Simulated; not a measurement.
# SiGe: energies, forces and stress near the listed structure

How do energy, forces, pressure and gap of SiGe change under moves of single atoms, further strains and shifts, swapped elements, distortions that keep the symmetry? Each case is one self-consistent run.

Method: DFT PBE, scalar-relativistic, plane waves, PAW.

2 further runs of the same task are left out: 2 that didn't finish.

### 1 The starting structure

Symmetry: P6_3mc, No. 186, hexagonal system. Conventional cell: a = 3.904 Å, b = 3.904 Å, c = 6.451 Å, α = 90.00°, β = 90.00°, γ = 120.00°. Si (site symmetry 3m) has 4 Ge at 2.40 to 2.41 Å as nearest neighbours. Ge (site symmetry 3m) is surrounded by 4 Si at 2.40 to 2.41 Å.

Structure file:

```xyz
4
Lattice="3.9045 0.0000 0.0000 -1.9522 3.3814 0.0000 0.0000 0.0000 6.4508" Properties=species:S:1:pos:R:3 pbc="T T T"
Si    1.9522    1.1271    5.6419
Si    0.0000    2.2542    2.4165
Ge    1.9522    1.1271    3.2279
Ge    0.0000    2.2542    0.0025
```

The structure comes from the Materials Project (structure only).

### 2 A distortion that keeps the symmetry

What differs from the listed cell: strain xx, yy, zz, yz, xz, xy = -3.9, -3.9, -2.4, +0.0, +0.0, +0.0 %; atoms moved by 0.10 Å root mean square, at most 0.10 Å.

Input file input.yaml:

```yaml
crystal:
  lattice:
    - [3.7513968077, 0.0, 0.0]
    - [-1.8756984038, 3.2488049351, 0.0]
    - [0.0, 0.0, 6.2946740514]
  atoms:
    - { symbol: Si, position: [0.66666667, 0.33333333, 0.8901089941] }
    - { symbol: Si, position: [0.33333333, 0.66666667, 0.3901089941] }
    - { symbol: Ge, position: [0.66666667, 0.33333333, 0.4848900059] }
    - { symbol: Ge, position: [0.33333333, 0.66666667, -0.0151099941] }
basis:
  ecutwfc: 420
kpoints:
  mp_grid: { grid: [12, 12, 6] }
hamiltonian:
  xc: pbe
scf:
  occupations: { method: gaussian, width: 0.05 }
output:
  forces: true
  stress: true
  eigenvalues: true
```

Started as:

```console
$ dft run input.yaml --threads 1 --pin off --max-ram 1331MiB --backend cpu --events-out ev --progress --plain --runs-dir out
```

Output, cut to the lines that bear on the results:

```text
Warning: RAYON_NUM_THREADS=1 ignored (pool sized by the plan → 1); use --threads N
[...]
Pseudopotentials: kind: paw
Pseudopotential: Si, paw, valence charge 4, recommended cutoff 420 eV (normal), Si.paw
Pseudopotential: Ge, paw, valence charge 14, recommended cutoff 420 eV (normal), Ge.paw
Functional definition: PBE
[...]
Crystal: 4 atoms, lattice volume = 76.717 Å³
Basis set: ecut = 420 eV, 1521 PW (Γ), exchange–correlation on 54×54×90 points (8 copies of the dense FFT grid, shifted against one another)
Bands: 22, of which v1, the nominal top of the filled ones, is band 18 counted from 1 (17 counted from 0)
Symmetry: 12 space group operations
Space group: P63mc (ITA 186), of the structure as read, at distance tolerance 4.2e-5 Å
k-points: 76 of 864 (time reversal used)
[...]
SCF iter   1: F=—  HF=-9860.475995 eV  |F-HF|=—  |Δ(HF+E_count)|=         —  Δρ=1.15e-3  dr2=1.19e-3  ethr=1.77e-3  ⟨swp⟩=5.9  Hψ=8003  notcnv=0
[...]
SCF iter   6: F=-9860.474450 eV  HF=-9860.474450 eV  |F-HF|=5.39e-8  |Δ(HF+E_count)|=   9.32e-7  Δρ=1.05e-5  dr2=4.02e-8  ethr=2.78e-10  ⟨swp⟩=3.5  Hψ=7456  notcnv=0
[...]
SCF converged after 6 iterations
Free energy (F): -9860.474450 eV
[...]
E sigma→0 (E₀):  -9860.474219 eV
Entropy (-TS):   -0.000463 eV (-0.116 meV/atom)
Fermi energy:    9.260679 eV
[...]
--- Forces (eV/Å), atoms counted from 1 ---
  atom   1  Si     0.00000000     0.00000000    -2.16379279
  atom   2  Si    -0.00000000     0.00000000    -2.16379279
  atom   3  Ge     0.00000000     0.00000000     2.16378353
  atom   4  Ge    -0.00000000     0.00000000     2.16378353
[...]
--- Stress (GPa, compression-positive) ---
       21.821688       0.000000       0.000000
       -0.000000      21.821688       0.000000
        0.000000      -0.000000       2.572278
  P = ⅓ Tr σ = 15.4052 GPa (154.052 kbar)
--- Band table (eV; the first three rows and the last of 76) ---
  k-point 0: bands = ["-15.7031", "-15.7031", "-15.7009", "-15.7009", "-15.6920", "-15.6903", "-15.6583", "-15.6583", "-15.6520", "-15.6520", "-4.4841", "-2.4905", "1.7708", "7.1574", "7.1574", "8.5104", "8.5104", "9.6644", "9.7990", "10.4702", "11.2982", "11.2982"]
[...]
```

Wall time 23 s (1 thread of an x86-64 CPU, shared host); peak memory 0.4 GiB.

### 3 A distortion that keeps the symmetry

Against the listed cell: strain xx, yy, zz, yz, xz, xy = +2.2, +2.2, +5.2, +0.0, +0.0, +0.0 %; atoms moved by 0.15 Å root mean square, at most 0.15 Å.

Input file input.yaml:

```yaml
crystal:
  lattice:
    - [3.9917548296, 0.0, 0.0]
    - [-1.9958774148, 3.4569610881, 0.0]
    - [0.0, 0.0, 6.7885459979]
  atoms:
    - { symbol: Si, position: [0.66666667, 0.33333333, 0.8978599911] }
    - { symbol: Si, position: [0.33333333, 0.66666667, 0.3978599911] }
    - { symbol: Ge, position: [0.66666667, 0.33333333, 0.4771390089] }
    - { symbol: Ge, position: [0.33333333, 0.66666667, -0.0228609911] }
basis:
  ecutwfc: 420
kpoints:
  mp_grid: { grid: [12, 12, 6] }
hamiltonian:
  xc: pbe
scf:
  occupations: { method: gaussian, width: 0.05 }
output:
  forces: true
  stress: true
  eigenvalues: true
```

Started as:

```console
$ dft run input.yaml --threads 1 --pin off --max-ram 1331MiB --backend cpu --events-out ev --progress --plain --runs-dir out
```

Output, cut to the lines that bear on the results:

```text
Warning: RAYON_NUM_THREADS=1 ignored (pool sized by the plan → 1); use --threads N
[...]
[... 4 set-up lines as earlier in the session ...]
[...]
Crystal: 4 atoms, lattice volume = 93.677 Å³
Basis set: ecut = 420 eV, 1847 PW (Γ), exchange–correlation on 54×54×96 points (8 copies of the dense FFT grid, shifted against one another)
Bands: 22, of which v1, the nominal top of the filled ones, is band 18 counted from 1 (17 counted from 0)
[... 1 set-up line as earlier in the session ...]
Space group: P63mc (ITA 186), of the structure as read, at distance tolerance 4.5e-5 Å
k-points: 76 of 864 (time reversal used)
[...]
SCF iter   1: F=—  HF=-9860.572921 eV  |F-HF|=—  |Δ(HF+E_count)|=         —  Δρ=1.63e-3  dr2=2.25e-3  ethr=1.77e-3  ⟨swp⟩=6.0  Hψ=8156  notcnv=0
[...]
SCF iter   6: F=-9860.572670 eV  HF=-9860.572670 eV  |F-HF|=7.26e-10  |Δ(HF+E_count)|=   2.15e-7  Δρ=6.36e-6  dr2=2.57e-8  ethr=2.78e-10  ⟨swp⟩=6.1  Hψ=7776  notcnv=0
[...]
SCF converged after 6 iterations
Free energy (F): -9860.572670 eV
[...]
E sigma→0 (E₀):  -9860.572204 eV
Entropy (-TS):   -0.000931 eV (-0.233 meV/atom)
Fermi energy:    6.956325 eV
[...]
--- Forces (eV/Å), atoms counted from 1 ---
  atom   1  Si     0.00000000     0.00000000    -1.80888627
  atom   2  Si    -0.00000000    -0.00000000    -1.80888627
  atom   3  Ge     0.00000000     0.00000000     1.80887271
  atom   4  Ge    -0.00000000    -0.00000000     1.80887271
[...]
--- Stress (GPa, compression-positive) ---
        1.546167       0.000000       0.000000
       -0.000000       1.546167       0.000000
        0.000000       0.000000      -7.925524
  P = ⅓ Tr σ = -1.6111 GPa (-16.111 kbar)
--- Band table (eV; the first three rows and the last of 76) ---
[... band rows left out ...]
[...]
```

Run time: 30 s. Hardware: 1 thread of an x86-64 CPU, shared host; peak memory 0.42 GiB.

### 4 A distortion of lower symmetry

Against the listed cell: strain xx, yy, zz, yz, xz, xy = +2.8, +2.8, -0.2, +0.0, +0.0, +0.0 %; atoms moved by 0.03 Å root mean square, at most 0.05 Å.

Input file input.yaml:

```yaml
crystal:
  lattice:
    - [4.0141273356, 0.0, 0.0]
    - [-2.0070636678, 3.4763362466, 0.0]
    - [0.0, 0.0, 6.4384620045]
  atoms:
    - { symbol: Si, position: [0.66666667, 0.33333333, 0.8768005277] }
    - { symbol: Si, position: [0.33333333, 0.66666667, 0.3749562289] }
    - { symbol: Ge, position: [0.66666667, 0.33333333, 0.4928617909] }
    - { symbol: Ge, position: [0.33333333, 0.66666667, 0.0053794525] }
basis:
  ecutwfc: 420
kpoints:
  mp_grid: { grid: [12, 12, 6] }
hamiltonian:
  xc: pbe
scf:
  occupations: { method: gaussian, width: 0.05 }
output:
  forces: true
  stress: true
  eigenvalues: true
```

Started as:

```console
$ dft run input.yaml --threads 1 --pin off --max-ram 1331MiB --backend cpu --events-out ev --progress --plain --runs-dir out
```

Output, cut to the lines that bear on the results:

```text
Warning: RAYON_NUM_THREADS=1 ignored (pool sized by the plan → 1); use --threads N
[...]
[... 4 set-up lines as earlier in the session ...]
[...]
Crystal: 4 atoms, lattice volume = 89.845 Å³
Basis set: ecut = 420 eV, 1785 PW (Γ), exchange–correlation on 54×54×90 points (8 copies of the dense FFT grid, shifted against one another)
Bands: 22, of which v1, the nominal top of the filled ones, is band 18 counted from 1 (17 counted from 0)
Symmetry: 6 space group operations
Space group: P3m1 (ITA 156), of the structure as read, at distance tolerance 4.5e-5 Å
k-points: 100 of 864 (time reversal used)
[...]
SCF iter   1: F=—  HF=-9861.374602 eV  |F-HF|=—  |Δ(HF+E_count)|=         —  Δρ=1.17e-3  dr2=1.96e-3  ethr=1.77e-3  ⟨swp⟩=6.1  Hψ=10630  notcnv=0
[...]
SCF iter   7: F=-9861.373435 eV  HF=-9861.373435 eV  |F-HF|=7.12e-9  |Δ(HF+E_count)|=   1.89e-8  Δρ=5.28e-6  dr2=1.69e-8  ethr=2.17e-10  ⟨swp⟩=4.5  Hψ=8221  notcnv=0
[...]
SCF converged after 7 iterations
Free energy (F): -9861.373435 eV
[...]
E sigma→0 (E₀):  -9861.373399 eV
Entropy (-TS):   -0.000073 eV (-0.018 meV/atom)
Fermi energy:    7.069452 eV
[...]
--- Forces (eV/Å), atoms counted from 1 ---
  atom   1  Si     0.00000000     0.00000000    -0.05215192
  atom   2  Si     0.00000000    -0.00000000     0.26418828
  atom   3  Ge    -0.00000000     0.00000000     0.46310915
  atom   4  Ge     0.00000000    -0.00000000    -0.67515831
[...]
--- Stress (GPa, compression-positive) ---
       -3.121963       0.000000       0.000000
        0.000000      -3.121963      -0.000000
        0.000000      -0.000000       1.600472
  P = ⅓ Tr σ = -1.5478 GPa (-15.478 kbar)
--- Band table (eV; the first three rows and the last of 100) ---
[... band rows left out ...]
[...]
```

Run time: 41 s. Hardware: 1 thread of an x86-64 CPU, shared host; peak memory 0.45 GiB.

Sizes of the forces (eV/Å): Si1 0.05, Si2 0.26, Ge3 0.46, Ge4 0.68.

### 5 A single atom displaced

The change: atom 1 (Si) moved by 0.38 Å.

Input file input.yaml:

```yaml
crystal:
  lattice:
    - [3.9044512986, 0.0, 0.0]
    - [-1.9522256493, 3.3813540124, 0.0]
    - [0.0, 0.0, 6.450783]
  atoms:
    - { symbol: Si, position: [0.66666667, 0.33333333, 0.9327394779] }
    - { symbol: Si, position: [0.33333333, 0.66666667, 0.374607] }
    - { symbol: Ge, position: [0.66666667, 0.33333333, 0.500392] }
    - { symbol: Ge, position: [0.33333333, 0.66666667, 0.000392] }
basis:
  ecutwfc: 420
kpoints:
  mp_grid: { grid: [12, 12, 6] }
hamiltonian:
  xc: pbe
scf:
  occupations: { method: gaussian, width: 0.05 }
output:
  forces: true
  stress: true
  eigenvalues: true
  write_density: true
  write_potential: true
  elf: true
  volumetric_format: npy
```

Started as:

```console
$ dft run input.yaml --threads 1 --pin off --max-ram 1331MiB --backend cpu --events-out ev --progress --plain --runs-dir out
```

Output, cut to the lines that bear on the results:

```text
Warning: RAYON_NUM_THREADS=1 ignored (pool sized by the plan → 1); use --threads N
[...]
[... 4 set-up lines as earlier in the session ...]
[...]
Crystal: 4 atoms, lattice volume = 85.165 Å³
Basis set: ecut = 420 eV, 1689 PW (Γ), exchange–correlation on 54×54×90 points (8 copies of the dense FFT grid, shifted against one another)
Bands: 22, of which v1, the nominal top of the filled ones, is band 18 counted from 1 (17 counted from 0)
[... 1 set-up line as earlier in the session ...]
Space group: P3m1 (ITA 156), of the structure as read, at distance tolerance 4.4e-5 Å
k-points: 100 of 864 (time reversal used)
[...]
SCF iter   1: F=—  HF=-9860.734811 eV  |F-HF|=—  |Δ(HF+E_count)|=         —  Δρ=1.72e-3  dr2=4.91e-3  ethr=1.77e-3  ⟨swp⟩=6.2  Hψ=10756  notcnv=0
[...]
SCF iter   9: F=-9860.732710 eV  HF=-9860.732710 eV  |F-HF|=1.24e-8  |Δ(HF+E_count)|=   3.76e-8  Δρ=3.04e-6  dr2=9.19e-9  ethr=1.84e-10  ⟨swp⟩=7.7  Hψ=13089  notcnv=0
[...]
SCF converged after 9 iterations
Free energy (F): -9860.732710 eV
[...]
E sigma→0 (E₀):  -9860.732490 eV
Entropy (-TS):   -0.000439 eV (-0.110 meV/atom)
Fermi energy:    7.787419 eV
[...]
--- Forces (eV/Å), atoms counted from 1 ---
  atom   1  Si    -0.00000000    -0.00000000    -2.87195665
  atom   2  Si     0.00000000     0.00000000     0.59838321
  atom   3  Ge     0.00000000    -0.00000000     1.21172574
  atom   4  Ge     0.00000000     0.00000000     1.06186883
[...]
--- Stress (GPa, compression-positive) ---
        6.561604       0.000000       0.000000
        0.000000       6.561604       0.000000
        0.000000       0.000000      -0.609735
  P = ⅓ Tr σ = 4.1712 GPa (41.712 kbar)
--- Band table (eV; the first three rows and the last of 100) ---
[... band rows left out ...]
[...]
```

It took 56 s on 1 thread of an x86-64 CPU, shared host; peak memory 0.43 GiB.

Density in a lattice plane of the grid's cell (edges 3.90 and 6.45 Å, at 0.333 of the third edge), which holds Si and Ge.

Values in e/Å³, 12 rows by 8 columns:
```
 0.29  0.21  0.22  0.34  0.39  0.10  0.17  0.41
 0.15  0.10  0.11  0.18  0.32  0.35  0.35  0.27
 0.07  0.04  0.04  0.09  0.20  0.33  0.29  0.16
 0.07  0.03  0.04  0.10  0.23  0.35  0.33  0.18
 0.14  0.07  0.08  0.19  0.61  3.08  1.96  0.40
 0.28  0.16  0.18  0.34  1.52 32.81 15.18  0.80
 0.29  0.23  0.24  0.34  0.67  2.98  1.91  0.50
 0.19  0.19  0.19  0.20  0.22  0.23  0.24  0.21
 0.10  0.12  0.12  0.10  0.08  0.09  0.08  0.08
 0.09  0.11  0.11  0.09  0.08  0.08  0.08  0.08
 0.18  0.18  0.18  0.19  0.22  0.23  0.24  0.21
 0.31  0.27  0.27  0.36  0.44  0.26  0.30  0.42
```
Columns run along the first of these edges and rows up along the second, over one cell in 8 and 12 even steps from the bottom left corner. Atoms in the plane (fractional): Si at (0.67, 0.93), Ge at (0.67, 0.50).

ELF in the same plane.

Values, 12 rows by 8 columns:
```
0.72 0.47 0.53 0.77 0.59 0.35 0.28 0.73
0.46 0.28 0.32 0.54 0.65 0.62 0.62 0.63
0.19 0.06 0.08 0.30 0.69 0.86 0.83 0.56
0.20 0.04 0.06 0.32 0.60 0.61 0.62 0.54
0.42 0.19 0.24 0.45 0.38 0.19 0.24 0.41
0.64 0.47 0.53 0.58 0.28 0.02 0.03 0.39
0.74 0.59 0.65 0.70 0.41 0.18 0.23 0.50
0.58 0.49 0.52 0.58 0.48 0.34 0.36 0.52
0.27 0.37 0.35 0.23 0.14 0.12 0.12 0.16
0.20 0.30 0.28 0.18 0.15 0.16 0.15 0.15
0.46 0.35 0.37 0.51 0.61 0.54 0.56 0.59
0.70 0.42 0.47 0.77 0.74 0.30 0.39 0.81
```
Columns run along the first of these edges and rows up along the second, over one cell in 8 and 12 even steps from the bottom left corner. Atoms in the plane (fractional): Si at (0.67, 0.93), Ge at (0.67, 0.50).

Both are smooth fields of the valence electrons: close to the nuclei they are not physical.

Outside the cores ELF peaks at 0.92 on the Si–Ge line, 1.0 Å from Si.

### 6 Substitution of an element, cell strained: Ge → C, first probe

What differs from the listed cell: C takes all sites of Ge, and lengths are scaled by 0.886 as a first guess of the size; strain xx, yy, zz, yz, xz, xy = -0.5, -0.5, +8.5, +0.0, +0.0, +0.0 %; atoms moved by 0.15 Å root mean square, at most 0.15 Å.

Input file input.yaml:

```yaml
crystal:
  lattice:
    - [3.439277202, 0.0, 0.0]
    - [-1.719638601, 2.9785014276, 0.0]
    - [0.0, 0.0, 6.1964599587]
  atoms:
    - { symbol: Si, position: [0.66666667, 0.33333333, 0.8513540089] }
    - { symbol: Si, position: [0.33333333, 0.66666667, 0.3513540089] }
    - { symbol: C, position: [0.66666667, 0.33333333, 0.5236449911] }
    - { symbol: C, position: [0.33333333, 0.66666667, 0.0236449911] }
basis:
  ecutwfc: 420
kpoints:
  mp_grid: { grid: [6, 6, 4] }
hamiltonian:
  xc: pbe
scf:
  occupations: { method: gaussian, width: 0.1 }
output:
  forces: true
  stress: true
  eigenvalues: true
```

Started as:

```console
$ dft run input.yaml --threads 1 --pin off --max-ram 1331MiB --backend cpu --events-out ev --progress --plain --runs-dir out
```

Output, cut to the lines that bear on the results:

```text
[...]
SCF converged after 6 iterations
Free energy (F): -1769.480873 eV
[...]
E sigma→0 (E₀):  -1769.480367 eV
Entropy (-TS):   -0.001011 eV (-0.253 meV/atom)
Fermi energy:    5.797504 eV
[...]
--- Forces (eV/Å), atoms counted from 1 ---
  atom   1  Si     0.00000000    -0.00000000     2.85571042
  atom   2  Si     0.00000000     0.00000000     2.85571042
  atom   3  C     -0.00000000    -0.00000000    -2.85564752
  atom   4  C     -0.00000000     0.00000000    -2.85564752
[...]
--- Stress (GPa, compression-positive) ---
      -24.713472       0.000000      -0.000000
        0.000000     -24.713472       0.000000
       -0.000000      -0.000000     -57.781342
  P = ⅓ Tr σ = -35.7361 GPa (-357.361 kbar)
--- Band table (eV; the first three rows and the last of 21) ---
  k-point 0: bands = ["-7.5570", "-5.2843", "-3.0164", "3.3238", "4.7355", "4.7355", "5.7480", "5.7480", "5.8000", "8.4112", "9.7707", "9.7707"]
[...]
```

Run time: 4.2 s. Hardware: 1 thread of an x86-64 CPU, shared host; peak memory 0.33 GiB.

### 7 One element swapped, cell strained: Ge → C

Changes to input.yaml since step 6:

```diff
@@ -13,3 +13,3 @@
 kpoints:
-  mp_grid: { grid: [6, 6, 4] }
+  mp_grid: { grid: [12, 12, 6] }
 hamiltonian:
@@ -17,3 +17,3 @@
 scf:
-  occupations: { method: gaussian, width: 0.1 }
+  occupations: { method: gaussian, width: 0.01 }
 output:
```

Started as:

```console
$ dft run input.yaml --threads 1 --pin off --max-ram 1331MiB --backend cpu --events-out ev --progress --plain --runs-dir out
```

Output, cut to the lines that bear on the results:

```text
Warning: RAYON_NUM_THREADS=1 ignored (pool sized by the plan → 1); use --threads N
[...]
[... 2 set-up lines as earlier in the session ...]
Pseudopotential: C, paw, valence charge 4, recommended cutoff 420 eV (normal), C.paw
[... 1 set-up line as earlier in the session ...]
[...]
Crystal: 4 atoms, lattice volume = 63.476 Å³
Basis set: ecut = 420 eV, 1245 PW (Γ), exchange–correlation on 48×48×90 points (8 copies of the dense FFT grid, shifted against one another)
Bands: 12, of which v1, the nominal top of the filled ones, is band 8 counted from 1 (7 counted from 0)
[... 1 set-up line as earlier in the session ...]
Space group: P63mc (ITA 186), of the structure as read, at distance tolerance 4.0e-5 Å
k-points: 76 of 864 (time reversal used)
[...]
SCF iter   1: F=—  HF=-1769.500860 eV  |F-HF|=—  |Δ(HF+E_count)|=         —  Δρ=3.37e-3  dr2=4.74e-3  ethr=1.77e-3  ⟨swp⟩=6.2  Hψ=6470  notcnv=0
[...]
SCF iter   6: F=-1769.501575 eV  HF=-1769.501575 eV  |F-HF|=6.31e-10  |Δ(HF+E_count)|=   8.20e-8  Δρ=1.43e-6  dr2=1.37e-9  ethr=3.86e-10  ⟨swp⟩=2.2  Hψ=3321  notcnv=0
[...]
SCF converged after 6 iterations
Free energy (F): -1769.501575 eV
[...]
E sigma→0 (E₀):  -1769.501575 eV
Entropy (-TS):   -0.000000 eV (-0.000 meV/atom)
Fermi energy:    5.769005 eV
[...]
--- Forces (eV/Å), atoms counted from 1 ---
  atom   1  Si     0.00000000    -0.00000000     2.84984198
  atom   2  Si     0.00000000     0.00000000     2.84984198
  atom   3  C     -0.00000000    -0.00000000    -2.84984743
  atom   4  C     -0.00000000     0.00000000    -2.84984743
[...]
--- Stress (GPa, compression-positive) ---
      -24.767991       0.000000      -0.000000
        0.000000     -24.767991      -0.000000
       -0.000000       0.000000     -57.716105
  P = ⅓ Tr σ = -35.7507 GPa (-357.507 kbar)
--- Band table (eV; the first three rows and the last of 76) ---
  k-point 0: bands = ["-7.5609", "-5.2892", "-3.0195", "3.3183", "4.7302", "4.7302", "5.7414", "5.7414", "5.7954", "8.4085", "9.7704", "9.7704"]
[...]
```

Wall time 11 s (1 thread of an x86-64 CPU, shared host); peak memory 0.38 GiB.

### 8 Results

| step | case | energy (meV/atom) | pressure (GPa) | largest force (eV/Å) | gap on the mesh (eV) |
| --- | --- | --- | --- | --- | --- |
| 2 | a distortion that keeps the symmetry | +0.0 | 15.4 | 2.16 | 0.00 |
| 3 | a distortion that keeps the symmetry | -24.5 | -1.6 | 1.81 | 0.00 |
| 4 | a distortion of lower symmetry | -224.8 | -1.5 | 0.68 | 0.06 |
| 5 | a single atom displaced | -64.6 | 4.2 | 2.87 | 0.00 |
| 7 | one element swapped, cell strained: Ge → C | n/a | -35.8 | 2.85 | 0.05 |

Energies are counted from step 2, with the smearing taken to zero. Other atoms or functionals have another zero of energy (n/a). A gap of 0.00 means none on the mesh at this level.

Among the distorted cells of the listed formula and level the largest force, 2.87 eV/Å, acts on Si1 in step 5. The pressure is 15.4 GPa in the smallest cell and -1.6 GPa in the largest; between them shape and moved atoms count too. Among the distorted cells of the listed formula and level the gap runs from none (metal) to 0.06 eV.
